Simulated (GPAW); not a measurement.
**DyRh in GPAW: convergence with bands over the usual count**

Input of the first run (bands over the usual count 0.72); the others differ in this setting and in those tied to it:

The input run.py:

```python
from ase import Atoms
from ase.dft.bandgap import bandgap
from ase.io import write
from ase.units import GPa
from gpaw import GPAW, PW

atoms = Atoms(['Dy', 'Rh'],
              cell=[[3.394, 0.0, 0.0],
                    [0.0, 3.394, 0.0],
                    [0.0, 0.0, 3.394]],
              scaled_positions=[[0.0, 0.0, 0.0],
                                [0.5, 0.5, 0.5]],
              pbc=True)
atoms.set_initial_magnetic_moments([5.0, 0.6])

calc = GPAW(mode=PW(800),
            xc='LDA',
            kpts={'size': (6, 6, 6), 'gamma': True},
            occupations={'name': 'fermi-dirac', 'width': 0.05},
            nbands=25,
            convergence={'density': 1e-05, 'energy': 1e-05},
            maxiter=100,
            txt='gpaw.txt')
atoms.calc = calc
energy = atoms.get_potential_energy()
forces = atoms.get_forces()
stress = atoms.get_stress()
calc.write('gs.gpw')
write('result.traj', atoms)
print(f'Energy: {energy:.6f} eV')
print('Forces (eV/A):')
print(forces.round(4))
print('Stress (GPa):', (stress / GPa).round(3))
print('Moments:', calc.get_magnetic_moments().round(3))
print('Fermi level:', round(calc.get_fermi_level(), 4), 'eV')
print(f'Gap: {bandgap(calc)[0]:.4f} eV, direct: {bandgap(calc, direct=True)[0]:.4f} eV')
```

Potentials or basis: the program's PAW data sets (release 1.2.1) made for this functional, pw.

Command:

```bash
$ OMP_NUM_THREADS=1 python run.py
```

Hardware: 1 thread of Intel(R) Xeon(R) 6975P-C (Granite Rapids) (shared host).

| bands over the usual count | energy less the tightest run, at zero smearing (meV/atom) | SCF cycles | CPU time (s) | peak memory (GiB) |
| --- | --- | --- | --- | --- |
| 0.72 | 0.00 | 21 | 38 | 0.22 |
| 0.8 | 0.00 | 21 | 42 | 0.23 |
| 0.9 | 0.00 | 21 | 51 | 0.23 |
| 1 | 0.00 | 20 | 52 | 0.24 |
| 1.3 | 0.00 | 19 | 60 | 0.25 |
| 1.7 | 0.00 | 21 | 87 | 0.27 |
| 2.5 | 0.00 | 20 | 120 | 0.29 |

Against the tightest run, the energy stays within 1 meV/atom from 0.72 on. The tightest run that finished is the yardstick and may itself not be fully converged.

Caveat, for the tightest run too: one-centre terms of the f shell are cut off; the magnetic or orbital state may not be the lowest; spin-orbit coupling is left out, which moves the levels of the heavy elements; without U or exact exchange the f levels are misplaced, which can shift volumes. The state reached can hang on the start; a lower one may exist.
